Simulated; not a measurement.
**ZrO2: La on a Zr site**

What does La on a Zr site do to the electrons of ZrO2 (Pca2_1 host)? The defect is relaxed in a supercell and its densities are compared with the perfect crystal's.

Computed with an electronic-structure code (DFT PBE, scalar-relativistic, plane waves, PAW, unless a step's input says otherwise).

### 1 The system as given

The structure is orthorhombic, space group Pca2_1 (No. 29). Conventional cell: a = 5.260 Å, b = 5.068 Å, c = 5.077 Å, α = 90.00°, β = 90.00°, γ = 90.00°. Zr (site symmetry 1) is surrounded by 7 O at 2.05 to 2.26 Å. O (site symmetry 1) is surrounded by 3 Zr at 2.05 to 2.15 Å. O (site symmetry 1) is surrounded by 4 Zr at 2.11 to 2.26 Å.

As a file:

```
Zr O
1.0
    -5.26000    5.06800    5.07700
     5.26000   -5.06800    5.07700
     5.26000    5.06800   -5.07700
Zr O
16 32
Direct
  0.74150 0.36000 0.35150
  0.24150 0.86000 0.35150
  0.24150 0.36000 0.85150
  0.74150 0.86000 0.85150
  0.25850 0.14000 0.14850
  0.75850 0.64000 0.14850
  0.75850 0.14000 0.64850
  0.25850 0.64000 0.64850
  0.00850 0.11000 0.36850
  0.50850 0.61000 0.36850
  0.50850 0.11000 0.86850
  0.00850 0.61000 0.86850
  0.99150 0.39000 0.13150
  0.49150 0.89000 0.13150
  0.49150 0.39000 0.63150
  0.99150 0.89000 0.63150
  0.91300 0.26650 0.28550
  0.41300 0.76650 0.28550
  0.41300 0.26650 0.78550
  0.91300 0.76650 0.78550
  0.23100 0.37750 0.21450
  0.73100 0.87750 0.21450
  0.73100 0.37750 0.71450
  0.23100 0.87750 0.71450
  0.98100 0.01650 0.10350
  0.48100 0.51650 0.10350
  0.48100 0.01650 0.60350
  0.98100 0.51650 0.60350
  0.66300 0.12750 0.39650
  0.16300 0.62750 0.39650
  0.16300 0.12750 0.89650
  0.66300 0.62750 0.89650
  0.73150 0.38550 0.11700
  0.23150 0.88550 0.11700
  0.23150 0.38550 0.61700
  0.73150 0.88550 0.61700
  0.51850 0.36450 0.38300
  0.01850 0.86450 0.38300
  0.01850 0.36450 0.88300
  0.51850 0.86450 0.88300
  0.26850 0.13550 0.40400
  0.76850 0.63550 0.40400
  0.76850 0.13550 0.90400
  0.26850 0.63550 0.90400
  0.48150 0.11450 0.09600
  0.98150 0.61450 0.09600
  0.98150 0.11450 0.59600
  0.48150 0.61450 0.59600
```

The runs take a perfect supercell of 48 atoms; the defect goes to fractional position (0.742, 0.360, 0.351).

### 2 The perfect supercell

Input file input.yaml:

```yaml
crystal:
  lattice:
    - [-5.26, 5.068, 5.077]
    - [5.26, -5.068, 5.077]
    - [5.26, 5.068, -5.077]
  atoms:
    - { symbol: Zr, position: [0.7415, 0.36, 0.3515] }
    - { symbol: Zr, position: [0.2415, 0.86, 0.3515] }
    - { symbol: Zr, position: [0.2415, 0.36, 0.8515] }
    - { symbol: Zr, position: [0.7415, 0.86, 0.8515] }
    - { symbol: Zr, position: [0.2585, 0.14, 0.1485] }
    - { symbol: Zr, position: [0.7585, 0.64, 0.1485] }
    - { symbol: Zr, position: [0.7585, 0.14, 0.6485] }
    - { symbol: Zr, position: [0.2585, 0.64, 0.6485] }
    - { symbol: Zr, position: [0.0085, 0.11, 0.3685] }
    - { symbol: Zr, position: [0.5085, 0.61, 0.3685] }
    - { symbol: Zr, position: [0.5085, 0.11, 0.8685] }
    - { symbol: Zr, position: [0.0085, 0.61, 0.8685] }
    - { symbol: Zr, position: [0.9915, 0.39, 0.1315] }
    - { symbol: Zr, position: [0.4915, 0.89, 0.1315] }
    - { symbol: Zr, position: [0.4915, 0.39, 0.6315] }
    - { symbol: Zr, position: [0.9915, 0.89, 0.6315] }
    - { symbol: O, position: [0.913, 0.2665, 0.2855] }
    - { symbol: O, position: [0.413, 0.7665, 0.2855] }
    - { symbol: O, position: [0.413, 0.2665, 0.7855] }
    - { symbol: O, position: [0.913, 0.7665, 0.7855] }
    - { symbol: O, position: [0.231, 0.3775, 0.2145] }
    - { symbol: O, position: [0.731, 0.8775, 0.2145] }
    - { symbol: O, position: [0.731, 0.3775, 0.7145] }
    - { symbol: O, position: [0.231, 0.8775, 0.7145] }
    - { symbol: O, position: [0.981, 0.0165, 0.1035] }
    - { symbol: O, position: [0.481, 0.5165, 0.1035] }
    - { symbol: O, position: [0.481, 0.0165, 0.6035] }
    - { symbol: O, position: [0.981, 0.5165, 0.6035] }
    - { symbol: O, position: [0.663, 0.1275, 0.3965] }
    - { symbol: O, position: [0.163, 0.6275, 0.3965] }
    - { symbol: O, position: [0.163, 0.1275, 0.8965] }
    - { symbol: O, position: [0.663, 0.6275, 0.8965] }
    - { symbol: O, position: [0.7315, 0.3855, 0.117] }
    - { symbol: O, position: [0.2315, 0.8855, 0.117] }
    - { symbol: O, position: [0.2315, 0.3855, 0.617] }
    - { symbol: O, position: [0.7315, 0.8855, 0.617] }
    - { symbol: O, position: [0.5185, 0.3645, 0.383] }
    - { symbol: O, position: [0.0185, 0.8645, 0.383] }
    - { symbol: O, position: [0.0185, 0.3645, 0.883] }
    - { symbol: O, position: [0.5185, 0.8645, 0.883] }
    - { symbol: O, position: [0.2685, 0.1355, 0.404] }
    - { symbol: O, position: [0.7685, 0.6355, 0.404] }
    - { symbol: O, position: [0.7685, 0.1355, 0.904] }
    - { symbol: O, position: [0.2685, 0.6355, 0.904] }
    - { symbol: O, position: [0.4815, 0.1145, 0.096] }
    - { symbol: O, position: [0.9815, 0.6145, 0.096] }
    - { symbol: O, position: [0.9815, 0.1145, 0.596] }
    - { symbol: O, position: [0.4815, 0.6145, 0.596] }
basis:
  ecutwfc: 420
  fft_grid_basis: typed
kpoints:
  mp_grid: { grid: [2, 2, 2] }
hamiltonian:
  xc: pbe
  pseudopotentials: { kind: paw }
scf:
  occupations: { method: gaussian, width: 0.05 }
output:
  forces: true
  stress: false
  eigenvalues: true
  bader: false
  write_density: true
  volumetric_format: npy
```

The run is started by

```sh
> dft run input.yaml --threads 4 --pin off --max-ram 10240MiB --backend cpu --events-out ev --progress --plain --runs-dir out
```

The program printed, shortened:

```text
Warning: RAYON_NUM_THREADS=4 ignored (pool sized by the plan → 4); use --threads N
[...]
Pseudopotentials: kind: paw
Pseudopotential: Zr, paw, valence charge 12, recommended cutoff 420 eV (normal), Zr.paw
Pseudopotential: O, paw, valence charge 6, recommended cutoff 420 eV (normal), O.paw
Functional definition: PBE
[...]
Crystal: 48 atoms, lattice volume = 541.364 Å³
Basis set: ecut = 420 eV, 10541 PW (Γ), exchange–correlation on 120×120×120 points (8 copies of the dense FFT grid, shifted against one another)
Bands: 240, of which v1, the nominal top of the filled ones, is band 192 counted from 1 (191 counted from 0)
Symmetry: 16 space group operations
Space group: Pca21 (ITA 29), of the structure as read, at distance tolerance 8.2e-5 Å
[...]
SCF iter   7: F=-85183.043995 eV  HF=-85183.043995 eV  |F-HF|=4.76e-8  |Δ(HF+E_count)|=   1.49e-7  Δρ=3.48e-6  dr2=3.37e-8  ethr=2.60e-11  ⟨swp⟩=8.0  Hψ=5224  notcnv=0
[...]
SCF converged after 7 iterations
Free energy (F): -85183.043995 eV
[...]
E sigma→0 (E₀):  -85183.043995 eV
Fermi energy:    13.231377 eV
[...]
--- Forces (eV/Å), atoms counted from 1 ---
  atom   1  Zr    -0.00444111     0.18116762     0.15126926
  atom   2  Zr    -0.00444111     0.18116762     0.15126926
  atom   3  Zr    -0.00444111     0.18116762     0.15126926
  atom   4  Zr    -0.00444111     0.18116762     0.15126926
  atom   5  Zr     0.00444111    -0.18116762     0.15126926
  atom   6  Zr     0.00444111    -0.18116762     0.15126926
  atom   7  Zr     0.00444111    -0.18116762     0.15126926
  atom   8  Zr     0.00444111    -0.18116762     0.15126926
[...]
--- Band table (eV; the first three rows and the last of 5) ---
[...]
```

It took 22 s on 4 threads of Arm Neoverse N1, shared host; peak memory 2.9 GiB.

(Continued in part 2 of 4.)
